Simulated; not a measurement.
# CH7FGeOSi: one molecule under many settings, part 2 of 2

Gaussian basis; the settings change from run to run. The steps go on from the part before.

**7. B3LYP/def2-TZVPP**

This run has unrestricted orbitals, coordinates scaled by 1.12, D3(BJ) dispersion, high accuracy.

The input, in.yaml:

```yaml
crystal:
  periodic: [false, false, false]
  atoms:
    - {symbol: C, position_ang: [-1.944984, 1.055102, 1.317355]}
    - {symbol: O, position_ang: [-0.734624, 0.814656, 0.325360]}
    - {symbol: Si, position_ang: [0.043195, -0.801880, 0.001384]}
    - {symbol: F, position_ang: [-1.082503, -1.869479, -0.903760]}
    - {symbol: Ge, position_ang: [2.203147, -0.342147, -1.477402]}
    - {symbol: H, position_ang: [-1.947295, 2.233287, 1.640393]}
    - {symbol: H, position_ang: [-3.008547, 0.791632, 0.770651]}
    - {symbol: H, position_ang: [-1.839584, 0.369853, 2.330109]}
    - {symbol: H, position_ang: [0.321536, -1.590249, 1.444025]}
    - {symbol: H, position_ang: [3.325420, 0.617415, -0.592271]}
    - {symbol: H, position_ang: [2.968563, -1.827305, -1.893810]}
    - {symbol: H, position_ang: [1.781917, 0.487287, -2.924063]}
basis:
  gaussian: {orbitals: def2-TZVPP}
magnetization: {spin_polarized: true, initial_magnetization: 0}
hamiltonian: {xc: {name: B3LYP}, dispersion: d3bj}
accuracy: high
output: {forces: true}
```

Command:

```console
$ dft run in.yaml --threads 4 --pin off --events-out ev --progress --plain --max-ram 11315MiB
```

Output, shortened:

```text
Functional definition: B3LYP
  name "B3LYP"
  cite "Stephens, Devlin, Chabalowski & Frisch, J. Phys. Chem. 98, 11623 (1994) doi:10.1021/j100096a001"
  cite "Becke, Phys. Rev. A 38, 3098 (1988) doi:10.1103/PhysRevA.38.3098"
  cite "Lee, Yang & Parr, Phys. Rev. B 37, 785 (1988) doi:10.1103/PhysRevB.37.785"
  cite "Vosko, Wilk & Nusair, Can. J. Phys. 58, 1200 (1980) doi:10.1139/p80-159"
[...]
4875 factors; integrals over basis functions are off by at most 8.3e-8 eV
[...]
mean field -70315.42442392 eV, -2584.0441860726 hartree, gradient 5.1e-8 eV, S^2 0.000000; 0 other end points of the search recorded, 0 dependent functions left out
[...]
reference -70315.42448054 eV, -2584.0441881531 hartree; 38, 38 occupied and 243, 243 virtual orbitals, 4875 factors
Total energy: -70315.82599798 eV, -2584.0589436470 hartree
[...]
Atom 2 at     0.043195    -0.801880     0.001384 Å, force    -2.358409     0.437944     0.139732 eV/Å
Atom 3 at    -1.082503    -1.869479    -0.903760 Å, force     2.285119     2.185880     1.831797 eV/Å
Atom 4 at     2.203147    -0.342147    -1.477402 Å, force     0.417398     0.161320    -0.381557 eV/Å
Atom 5 at    -1.947295     2.233287     1.640393 Å, force     0.267738    -3.076060    -1.030323 eV/Å
Atom 6 at    -3.008547     0.791632     0.770651 Å, force     2.895390     0.619538     1.260518 eV/Å
Atom 7 at    -1.839584     0.369853     2.330109 Å, force    -0.129992     1.706499    -2.683014 eV/Å
Atom 8 at     0.321536    -1.590249     1.444025 Å, force    -0.410156     0.973487    -1.874924 eV/Å
Atom 9 at     3.325420     0.617415    -0.592271 Å, force    -1.355777    -1.135226    -0.999655 eV/Å
Atom 10 at     2.968563    -1.827305    -1.893810 Å, force    -0.945978     1.722966     0.528047 eV/Å
Atom 11 at     1.781917     0.487287    -2.924063 Å, force     0.471622    -0.988178     1.732766 eV/Å
Dipole moment:     0.103024     0.174936     0.341997 e Å
```

Wall time 32 s (4 threads of Arm Neoverse V2, shared host); peak memory 2.7 GiB.

Largest force 3.654 eV/Å, dipole 1.91 D, ⟨S²⟩ 0.000.

**8. r2SCAN0/def2-mTZVPP**

Options: charge -1, multiplicity 2, high accuracy, the search for lower states set to light.

The input, in.yaml:

```yaml
crystal:
  periodic: [false, false, false]
  atoms:
    - {symbol: C, position_ang: [-1.736593, 0.942056, 1.176210]}
    - {symbol: O, position_ang: [-0.655914, 0.727371, 0.290500]}
    - {symbol: Si, position_ang: [0.038567, -0.715964, 0.001235]}
    - {symbol: F, position_ang: [-0.966520, -1.669177, -0.806929]}
    - {symbol: Ge, position_ang: [1.967095, -0.305488, -1.319109]}
    - {symbol: H, position_ang: [-1.738656, 1.994006, 1.464637]}
    - {symbol: H, position_ang: [-2.686203, 0.706815, 0.688082]}
    - {symbol: H, position_ang: [-1.642486, 0.330226, 2.080454]}
    - {symbol: H, position_ang: [0.287086, -1.419865, 1.289308]}
    - {symbol: H, position_ang: [2.969125, 0.551263, -0.528813]}
    - {symbol: H, position_ang: [2.650502, -1.631522, -1.690902]}
    - {symbol: H, position_ang: [1.590997, 0.435078, -2.610771]}
basis:
  gaussian: {orbitals: def2-mTZVPP}
total_charge: -1
magnetization: {spin_polarized: true, initial_magnetization: 1}
hamiltonian: {xc: {name: r2SCAN0}}
accuracy: high
scf: {lower_state_search: light}
output: {forces: true}
```

The command is unchanged.

Output, shortened:

```text
Functional definition: r2SCAN0
  name "r2SCAN0"
  cite "Bursch, Neugebauer, Ehlert & Grimme, J. Chem. Phys. 156, 134105 (2022) doi:10.1063/5.0086040"
  cite "Furness, Kaplan, Ning, Perdew & Sun, J. Phys. Chem. Lett. 11, 8208 (2020) doi:10.1021/acs.jpclett.0c02405"
  cite "Furness, Kaplan, Ning, Perdew & Sun, J. Phys. Chem. Lett. 11, 9248 (2020) doi:10.1021/acs.jpclett.0c03077"
  parent r2scan
[...]
3409 factors; integrals over basis functions are off by at most 5.3e-8 eV
[...]
mean field -70308.80244390 eV, -2583.8008327952 hartree, gradient 6.5e-8 eV, S^2 0.755148; 5 other end points of the search recorded, 0 dependent functions left out
[...]
reference -70308.80244626 eV, -2583.8008328820 hartree; 39, 38 occupied and 126, 127 virtual orbitals, 3409 factors
Total energy: -70308.80244626 eV, -2583.8008328820 hartree
[...]
Atom 2 at     0.038567    -0.715964     0.001235 Å, force     2.574219    -0.608862     0.457786 eV/Å
Atom 3 at    -0.966520    -1.669177    -0.806929 Å, force    -0.843533    -0.600735    -0.401196 eV/Å
Atom 4 at     1.967095    -0.305488    -1.319109 Å, force    -1.666221    -0.734511     0.883922 eV/Å
Atom 5 at    -1.738656     1.994006     1.464637 Å, force    -0.004702     0.029447    -0.000023 eV/Å
Atom 6 at    -2.686203     0.706815     0.688082 Å, force    -0.055840    -0.073119     0.019266 eV/Å
Atom 7 at    -1.642486     0.330226     2.080454 Å, force    -0.045423     0.046423    -0.086284 eV/Å
Atom 8 at     0.287086    -1.419865     1.289308 Å, force    -0.627339    -0.211669     0.033793 eV/Å
Atom 9 at     2.969125     0.551263    -0.528813 Å, force     0.439816     0.392681    -0.430317 eV/Å
Atom 10 at     2.650502    -1.631522    -1.690902 Å, force     0.188552     0.027468    -0.010747 eV/Å
Atom 11 at     1.590997     0.435078    -2.610771 Å, force     0.624922     0.610850    -0.686172 eV/Å
Dipole moment:    -0.071555     0.384507     0.102732 e Å
```

Run time: 89 s. Hardware: 4 threads of Arm Neoverse V2, shared host; peak memory 1.6 GiB.

Largest force 2.685 eV/Å, ⟨S²⟩ 0.755.

**9. RPBE/6-31G***

Options: charge +1, multiplicity 2, atoms shaken by 0.08 Å.

The input, in.yaml:

```yaml
crystal:
  periodic: [false, false, false]
  atoms:
    - {symbol: C, position_ang: [-1.700842, 0.885906, 1.213476]}
    - {symbol: O, position_ang: [-0.569002, 0.681942, 0.204528]}
    - {symbol: Si, position_ang: [-0.036237, -0.733490, -0.042816]}
    - {symbol: F, position_ang: [-0.987919, -1.638696, -0.807160]}
    - {symbol: Ge, position_ang: [1.831617, -0.300674, -1.255463]}
    - {symbol: H, position_ang: [-1.626816, 2.013004, 1.641180]}
    - {symbol: H, position_ang: [-2.664726, 0.712505, 0.730337]}
    - {symbol: H, position_ang: [-1.691954, 0.304457, 2.030868]}
    - {symbol: H, position_ang: [0.324091, -1.417019, 1.226003]}
    - {symbol: H, position_ang: [3.070914, 0.715508, -0.401363]}
    - {symbol: H, position_ang: [2.532666, -1.705632, -1.748779]}
    - {symbol: H, position_ang: [1.632836, 0.264685, -2.536504]}
basis:
  gaussian: {orbitals: "6-31G*"}
total_charge: 1
magnetization: {spin_polarized: true, initial_magnetization: 1}
hamiltonian: {xc: {name: RPBE}}
```

Same command.

Output:

```text
Functional definition: RPBE
  name "RPBE"
  cite "Hammer, Hansen & Nørskov, Phys. Rev. B 59, 7413 (1999) doi:10.1103/PhysRevB.59.7413"
  cite "Perdew, Burke & Ernzerhof, Phys. Rev. Lett. 77, 3865 (1996) doi:10.1103/PhysRevLett.77.3865"
  parameter kappa = 0.804
  parameter beta = 0.06672455060314922
  exchange = rpbe_x(kappa = kappa, mu = beta*pi^2/3)
  correlation = pbe_c(beta = beta)
1311 factors; their error is unknown
mean field evaluation 1: about -70272.0010 eV, gradient 6.5e1 eV
mean field evaluation 2: about -70049.4170 eV, gradient 1.8e2 eV
mean field evaluation 4: about -70283.6184 eV, gradient 3.4e1 eV
mean field evaluation 8: about -70289.4675 eV, gradient 2.0e0 eV
mean field evaluation 16: about -70289.4278 eV, gradient 2.7e-2 eV
mean field evaluation 32: about -70287.1358 eV, gradient 1.5e1 eV
mean field -70289.42784546 eV, -2583.0888294354 hartree, gradient 1.6e-5 eV, S^2 0.752487; 8 other end points of the search recorded, 0 dependent functions left out
reference -70289.42788830 eV, -2583.0888310095 hartree; 38, 37 occupied and 75, 76 virtual orbitals, 1311 factors
Total energy: -70289.42788830 eV, -2583.0888310095 hartree
```

Run time: 4.4 s. Hardware: 4 threads of Arm Neoverse V2, shared host.

⟨S²⟩ 0.752.

**10. CAM-B3LYP/def2-TZVPP**

Set apart from the defaults: charge +1, multiplicity 2.

The input, in.yaml:

```yaml
crystal:
  periodic: [false, false, false]
  atoms:
    - {symbol: C, position_ang: [-1.736593, 0.942056, 1.176210]}
    - {symbol: O, position_ang: [-0.655914, 0.727371, 0.290500]}
    - {symbol: Si, position_ang: [0.038567, -0.715964, 0.001235]}
    - {symbol: F, position_ang: [-0.966520, -1.669177, -0.806929]}
    - {symbol: Ge, position_ang: [1.967095, -0.305488, -1.319109]}
    - {symbol: H, position_ang: [-1.738656, 1.994006, 1.464637]}
    - {symbol: H, position_ang: [-2.686203, 0.706815, 0.688082]}
    - {symbol: H, position_ang: [-1.642486, 0.330226, 2.080454]}
    - {symbol: H, position_ang: [0.287086, -1.419865, 1.289308]}
    - {symbol: H, position_ang: [2.969125, 0.551263, -0.528813]}
    - {symbol: H, position_ang: [2.650502, -1.631522, -1.690902]}
    - {symbol: H, position_ang: [1.590997, 0.435078, -2.610771]}
basis:
  gaussian: {orbitals: def2-TZVPP}
total_charge: 1
magnetization: {spin_polarized: true, initial_magnetization: 1}
hamiltonian: {xc: {name: CAM-B3LYP}}
```

The command is unchanged.

Output, shortened:

```text
Functional definition: CAM-B3LYP
  name "CAM-B3LYP"
  cite "Yanai, Tew & Handy, Chem. Phys. Lett. 393, 51 (2004) doi:10.1016/j.cplett.2004.06.011"
  cite "Iikura, Tsuneda, Yanai & Hirao, J. Chem. Phys. 115, 3540 (2001) doi:10.1063/1.1383587"
  cite "Becke, Phys. Rev. A 38, 3098 (1988) doi:10.1103/PhysRevA.38.3098"
  cite "Lee, Yang & Parr, Phys. Rev. B 37, 785 (1988) doi:10.1103/PhysRevB.37.785"
  cite "Vosko, Wilk & Nusair, Can. J. Phys. 58, 1200 (1980) doi:10.1139/p80-159"
[...]
  # Exact exchange under (alpha + beta erf(omega r))/r, Becke's under what is left of 1/r.
[...]
1580 factors; their error is unknown
387 factors; integrals over basis functions are off by at most 9.3e-6 eV
[...]
mean field -70307.76984011 eV, -2583.7628853058 hartree, gradient 1.7e-5 eV, S^2 0.757294; 4 other end points of the search recorded, 0 dependent functions left out
reference -70307.76998541 eV, -2583.7628906455 hartree; 38, 37 occupied and 243, 244 virtual orbitals, 1580 factors
Total energy: -70307.76998541 eV, -2583.7628906455 hartree
```

Wall time 19 s (4 threads of Arm Neoverse V2, shared host); peak memory 1.4 GiB.

⟨S²⟩ 0.757.

**11. The runs in one table**

```csv
level,charge,multiplicity,geometry,functions,energy (eV),time
wB97X-V/cc-pVTZ,0,3,relaxed,265,-70302.187,64 s
revPBE0/6-31G,0,1,relaxed,83,-70291.658,1.8 s
r2SCAN0/STO-3G,-1,2,relaxed,49,-69480.254,2.9 s
RPA/def2-TZVPD,-1,2,relaxed,277,-70257.580,96 s
r2SCAN0/def2-TZVPD,0,1,scaled,277,-70310.866,11 s
B3LYP/def2-TZVPP,0,1,scaled,281,-70315.826,32 s
r2SCAN0/def2-mTZVPP,-1,2,relaxed,165,-70308.802,89 s
RPBE/6-31G*,1,2,shaken,113,-70289.428,4.4 s
CAM-B3LYP/def2-TZVPP,1,2,relaxed,281,-70307.770,19 s
```

**12. Outcome**

This closing draws on all 2 parts.

| quantity | value |
| --- | --- |
| runs | 9 |
| quickest | revPBE0/6-31G, 1.8 s |
| slowest | RPA/def2-TZVPD, 96 s |

In words: The runs differ in state or geometry as well as level, so their energies can't be set against each other. RPA/def2-TZVPD took 53 times as long as revPBE0/6-31G. The jobs differ in tasks and options as well as level.
